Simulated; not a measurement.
# Ionising neptunium step by step, Np to Np²³⁺

Aim: the successive ionisation energies of neptunium, each ion in the ground configuration that NIST lists, set against the tabulated values. Each value is a difference of total energies (Δ-SCF).

Program: a radial shooting solver on a logarithmic mesh, Libxc functionals. Level of theory: Dirac Kohn-Sham, PBE, spin-unpolarised, spherical densities, point nucleus; open shells are shared between the two j in proportion to 2j + 1. These are calculated values, not measurements, unless marked.

### Step 1. The system

- element: neptunium (Z = 93)
- charges: 0 to 23
- first configuration: [Rn] 5f4 6d1 7s2
- last configuration: [Xe] 4f14 5d2

Outer shells as boxes (Hund's rule):

Np
```
[Rn] core
5f [↑ ][↑ ][↑ ][↑ ][  ][  ][  ]
6d [↑ ][  ][  ][  ][  ]
7s [↑↓]
```

Np²³⁺
```
[Xe] core
4f [↑↓][↑↓][↑↓][↑↓][↑↓][↑↓][↑↓]
5d [↑ ][↑ ][  ][  ][  ]
```

### Step 2. Np, [Rn] 5f4 6d1 7s2

Input:

```text
Z 93
configuration [Rn] 5f4 6d1 7s2
relativity Dirac
functional pbe,pbe
spin unpolarised
j_filling average
nucleus point
c 137.035999084
```

### Step 3. Np⁺, [Rn] 5f4 6d1 7s1

Changes since step 2:

```diff
@@ -1,3 +1,3 @@
 Z 93
-configuration [Rn] 5f4 6d1 7s2
+configuration [Rn] 5f4 6d1 7s1
 relativity Dirac
```

### Step 4. Np²⁺, [Rn] 5f5

Changes since step 3:

```diff
@@ -1,3 +1,3 @@
 Z 93
-configuration [Rn] 5f4 6d1 7s1
+configuration [Rn] 5f5
 relativity Dirac
```

### Step 5. Np³⁺, [Rn] 5f4

Changes since step 4:

```diff
@@ -1,3 +1,3 @@
 Z 93
-configuration [Rn] 5f5
+configuration [Rn] 5f4 7s0 6d0
 relativity Dirac
```

### Step 6. Np⁴⁺, [Rn] 5f3

Changes since step 5:

```diff
@@ -1,3 +1,3 @@
 Z 93
-configuration [Rn] 5f4 7s0 6d0
+configuration [Rn] 5f3 7s0 6d0
 relativity Dirac
```

### Step 7. Np⁵⁺, [Rn] 5f2

Changes since step 6:

```diff
@@ -1,3 +1,3 @@
 Z 93
-configuration [Rn] 5f3 7s0 6d0
+configuration [Rn] 5f2
 relativity Dirac
```

### Step 8. Np⁶⁺, [Rn] 5f1

Changes since step 7:

```diff
@@ -1,3 +1,3 @@
 Z 93
-configuration [Rn] 5f2
+configuration [Rn] 5f1
 relativity Dirac
```

### Step 9. Np⁷⁺, [Hg] 5f1 6p5

Changes since step 8:

```diff
@@ -1,3 +1,3 @@
 Z 93
-configuration [Rn] 5f1
+configuration [Hg] 5f1 6p5
 relativity Dirac
```

### Step 10. Np⁸⁺, [Hg] 5f1 6p4

Changes since step 9:

```diff
@@ -1,3 +1,3 @@
 Z 93
-configuration [Hg] 5f1 6p5
+configuration [Hg] 5f1 6p4
 relativity Dirac
```

### Step 11. Np⁹⁺, [Hg] 5f1 6p3

Changes since step 10:

```diff
@@ -1,3 +1,3 @@
 Z 93
-configuration [Hg] 5f1 6p4
+configuration [Hg] 5f1 6p3
 relativity Dirac
```

### Step 12. Np¹⁰⁺, [Hg] 5f1 6p2

Changes since step 11:

```diff
@@ -1,3 +1,3 @@
 Z 93
-configuration [Hg] 5f1 6p3
+configuration [Hg] 5f1 6p2 7s0 6d0
 relativity Dirac
```

### Step 13. Np¹¹⁺, [Hg] 6p2

Changes since step 12:

```diff
@@ -1,3 +1,3 @@
 Z 93
-configuration [Hg] 5f1 6p2 7s0 6d0
+configuration [Hg] 6p2 7s0 5f0
 relativity Dirac
```

### Step 14. Np¹²⁺, [Hg] 6p1

Changes since step 13:

```diff
@@ -1,3 +1,3 @@
 Z 93
-configuration [Hg] 6p2 7s0 5f0
+configuration [Hg] 6p1
 relativity Dirac
```

### Step 15. Np¹³⁺, [Hg]

Changes since step 14:

```diff
@@ -1,3 +1,3 @@
 Z 93
-configuration [Hg] 6p1
+configuration [Hg] 6p0 7s0
 relativity Dirac
```

### Step 16. Np¹⁴⁺, [Xe] 4f14 5d10 6s1

Changes since step 15:

```diff
@@ -1,3 +1,3 @@
 Z 93
-configuration [Hg] 6p0 7s0
+configuration [Xe] 4f14 5d10 6s1
 relativity Dirac
```

### Step 17. Np¹⁵⁺, [Xe] 4f14 5d10

Changes since step 16:

```diff
@@ -1,3 +1,3 @@
 Z 93
-configuration [Xe] 4f14 5d10 6s1
+configuration [Xe] 4f14 5d10
 relativity Dirac
```

### Step 18. Np¹⁶⁺, [Xe] 4f14 5d9

Changes since step 17:

```diff
@@ -1,3 +1,3 @@
 Z 93
-configuration [Xe] 4f14 5d10
+configuration [Xe] 4f14 5d9
 relativity Dirac
```

### Step 19. Np¹⁷⁺, [Xe] 4f14 5d8

Changes since step 18:

```diff
@@ -1,3 +1,3 @@
 Z 93
-configuration [Xe] 4f14 5d9
+configuration [Xe] 4f14 5d8
 relativity Dirac
```

### Step 20. Np¹⁸⁺, [Xe] 4f14 5d7

Changes since step 19:

```diff
@@ -1,3 +1,3 @@
 Z 93
-configuration [Xe] 4f14 5d8
+configuration [Xe] 4f14 5d7
 relativity Dirac
```

### Step 21. Np¹⁹⁺, [Xe] 4f14 5d6

Changes since step 20:

```diff
@@ -1,3 +1,3 @@
 Z 93
-configuration [Xe] 4f14 5d7
+configuration [Xe] 4f14 5d6 6s0 6p0
 relativity Dirac
```

### Step 22. Np²⁰⁺, [Xe] 4f14 5d5

Input:

```text
Z 93
configuration [Xe] 4f14 5d5 6s0 6p0
relativity Dirac
functional pbe,pbe
spin unpolarised
j_filling average
nucleus point
c 137.035999084
```

### Step 23. Np²¹⁺, [Xe] 4f14 5d4

Input:

```text
Z 93
configuration [Xe] 4f14 5d4 6s0 6p0
relativity Dirac
functional pbe,pbe
spin unpolarised
j_filling average
nucleus point
c 137.035999084
```

### Step 24. Np²²⁺, [Xe] 4f14 5d3

Changes since step 23:

```diff
@@ -1,3 +1,3 @@
 Z 93
-configuration [Xe] 4f14 5d4 6s0 6p0
+configuration [Xe] 4f14 5d3
 relativity Dirac
```

### Step 25. Np²³⁺, [Xe] 4f14 5d2

Changes since step 24:

```diff
@@ -1,3 +1,3 @@
 Z 93
-configuration [Xe] 4f14 5d3
+configuration [Xe] 4f14 5d2
 relativity Dirac
```

**Question.** What will these runs give? Wanted: for each run, species; configuration; Δ-SCF; −ε(HOMO); NIST; error.

**Answer**, as computed:

```tsv
species	configuration	Δ-SCF (eV)	−ε(HOMO) (eV)	NIST (eV)	error (%)
Np	[Rn] 5f4 6d1 7s2	6.827	2.075	6.266 (exp.)	+9.0
Np⁺	[Rn] 5f4 6d1 7s1	10.219	7.653	11.5 (semi-emp.)	-11.1
Np²⁺	[Rn] 5f5	20.355	13.802	19.7 (semi-emp.)	+3.3
Np³⁺	[Rn] 5f4	33.904	26.420	33.8 (semi-emp.)	+0.3
Np⁴⁺	[Rn] 5f3	48.942	40.729	48 (theory)	+2.0
Np⁵⁺	[Rn] 5f2	65.203	56.368	65 (theory)	+0.3
Np⁶⁺	[Rn] 5f1	95.566	73.140	92 (theory)	+3.9
Np⁷⁺	[Hg] 5f1 6p5	109.55	88.317	107 (theory)	+2.4
Np⁸⁺	[Hg] 5f1 6p4	123.86	103.98	121 (theory)	+2.4
Np⁹⁺	[Hg] 5f1 6p3	138.48	120.09	136 (theory)	+1.8
Np¹⁰⁺	[Hg] 5f1 6p2	147.32	136.62	151 (theory)	-2.4
Np¹¹⁺	[Hg] 6p2	170.62	157.63	179 (theory)	-4.7
Np¹²⁺	[Hg] 6p1	186.18	172.83	196 (theory)	-5.0
Np¹³⁺	[Hg]	238.20	229.28	233 (theory)	+2.2
Np¹⁴⁺	[Xe] 4f14 5d10 6s1	256.22	247.17	252 (theory)	+1.7
Np¹⁵⁺	[Xe] 4f14 5d10	360.34	342.96	355 (theory)	+1.5
Np¹⁶⁺	[Xe] 4f14 5d9	387.56	369.84	382 (theory)	+1.5
Np¹⁷⁺	[Xe] 4f14 5d8	415.22	397.16	408 (theory)	+1.8
Np¹⁸⁺	[Xe] 4f14 5d7	443.32	424.93	438 (theory)	+1.2
Np¹⁹⁺	[Xe] 4f14 5d6	471.84	453.12	466 (theory)	+1.3
Np²⁰⁺	[Xe] 4f14 5d5	500.76	481.72	495 (theory)	+1.2
Np²¹⁺	[Xe] 4f14 5d4	530.07	510.71	535 (theory)	-0.9
Np²²⁺	[Xe] 4f14 5d3	559.76	540.09	565 (theory)	-0.9
```

What this shows: Reference values: NIST Atomic Spectra Database (exp. measured, semi-emp. semi-empirical, theory a theoretical value adopted there). Per unit of the charge left behind, the cost jumps most at Np²⁺ ([Rn] 5f5): from 10.219 to 20.355 eV. There the highest level belongs to another shell. The Δ-SCF values miss the measured or semi-empirical entries by +0.4 % in the signed mean; the largest miss is -11.1 % (Np⁺). Minus the highest eigenvalue gives 30 to 96 % of the Δ-SCF value along the ladder. Spin polarisation and multiplet splitting are left out, so open shells lie too high by an amount that depends on their filling. Sharing an open shell by 2j + 1 raises it above the true ground level by a part of the spin-orbit splitting, which enters the differences from NIST.

**Sources of the measured values.**

From NIST Atomic Spectra Database: ionisation energy of Np 6.26554 eV.

Cost: 24 timed runs behind this took 0.19 to 4 s of wall time each (median 0.22 s), on one thread (processor not recorded).
